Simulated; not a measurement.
# Be5C3N: one candidate of a structure search, part 4 of 4

The task: take a trial cell of Be5C3N to zero force and stress.

DFT PBE, scalar-relativistic, plane waves, PAW. The steps go on from the part before.

## Step 7: Variant: occupations.width 0.025

Input file input.yaml:

```yaml
crystal:
  lattice:
    - [6.0052532353, 0.0, 0.0]
    - [-3.0026266177, 5.2007018579, 0.0]
    - [0.0, 0.0, 2.1682730971]
  atoms:
    - { symbol: Be, position: [0.2241170113, 0.0, 0.0] }
    - { symbol: Be, position: [0.0, 0.2241170113, 0.0] }
    - { symbol: Be, position: [0.6666666667, 0.3333333333, 0.0] }
    - { symbol: Be, position: [0.3333333333, 0.6666666667, 0.0] }
    - { symbol: Be, position: [0.7758829887, 0.7758829887, 0.0] }
    - { symbol: C, position: [0.4726639049, 0.0, 0.5] }
    - { symbol: C, position: [0.5273360951, 0.5273360951, 0.5] }
    - { symbol: C, position: [0.0, 0.4726639049, 0.5] }
    - { symbol: "N", position: [0.0, 0.0, 0.5] }
basis:
  ecutwfc: 420
kpoints:
  mp_grid: { grid: [6, 6, 18] }
hamiltonian:
  xc: pbe
scf:
  occupations: { method: gaussian, width: 0.025 }
output:
  forces: true
  eigenvalues: true
  stress: true
```

Started as:

```console
> dft run input.yaml --threads 1 --pin off --max-ram 2560MiB --backend cpu --events-out ev --progress --plain --runs-dir out
```

The log of the run (excerpt; [...] marks lines left out):

```text
Warning: RAYON_NUM_THREADS=1 ignored (pool sized by the plan → 1); use --threads N
[...]
Pseudopotentials: kind: paw
Pseudopotential: Be, paw, valence charge 2, recommended cutoff 420 eV (normal), Be.paw
Pseudopotential: C, paw, valence charge 4, recommended cutoff 420 eV (normal), C.paw
Pseudopotential: N, paw, valence charge 5, recommended cutoff 420 eV (normal), N.paw
Functional definition: PBE
[...]
Crystal: 9 atoms, lattice volume = 67.718 Å³
[...]
  atom   5  Be    -0.00491548    -0.00851386     0.00000000
  atom   6  C      0.00565524     0.00000000     0.00000000
  atom   7  C     -0.00282762    -0.00489758     0.00000000
  atom   8  C     -0.00282762     0.00489758     0.00000000
[...]
--- Stress (GPa, compression-positive) ---
       -0.248621       0.000000       0.000000
        0.000000      -0.248621       0.000000
        0.000000       0.000000       0.640410
  P = ⅓ Tr σ = 0.0477 GPa (0.477 kbar)
--- Band table (eV; the first three rows and the last of 70) ---
[... band rows left out ...]
[...]
```

Wall time 4.7 s (1 thread of Intel Xeon 6975P-C (Granite Rapids), shared host); peak memory 0.38 GiB.

```tsv
run	ending	energy change	pressure (GPa)	gap (eV)	force (eV/Å)	cycles	time
step 6	converged	0	0.0	0.00	0.00	-	22 s
variant	converged	+0.2 meV/atom (σ→0)	0.0	0.00	0.01	7	4.7 s
```

Changing the smearing leaves the energy as it was (+0.2 meV/atom).

## Step 8: Outcome

What follows sums up all 4 parts. Changes of volume or cell count from the first structure of part 1.

| quantity | value |
| --- | --- |
| symmetry at the end (tolerance 0.05 Å) | space group P-62m (No. 189) |
| conventional cell | a = 6.005 Å, b = 6.005 Å, c = 2.168 Å, α = 90.00°, β = 90.00°, γ = 120.00° |
| volume | 7.52 Å³/atom |
| energy over the elements (uncorrected; H, N, O, F and Cl as molecules) | +0.69 eV/atom |
| gap on the mesh | none (metal) |

What this shows: The space group P-62m (No. 189) is kept, and the volume per atom shrinks by 14.2 % from the first guess. The formation energy is positive, so the separate elements lie lower. No finished test with a distortion of lower symmetry is shown, so the end may be a saddle point. A spin-polarised run here lost its starting moments, which speaks against magnetism, though one start doesn't rule it out. Other magnetic orders were not searched.
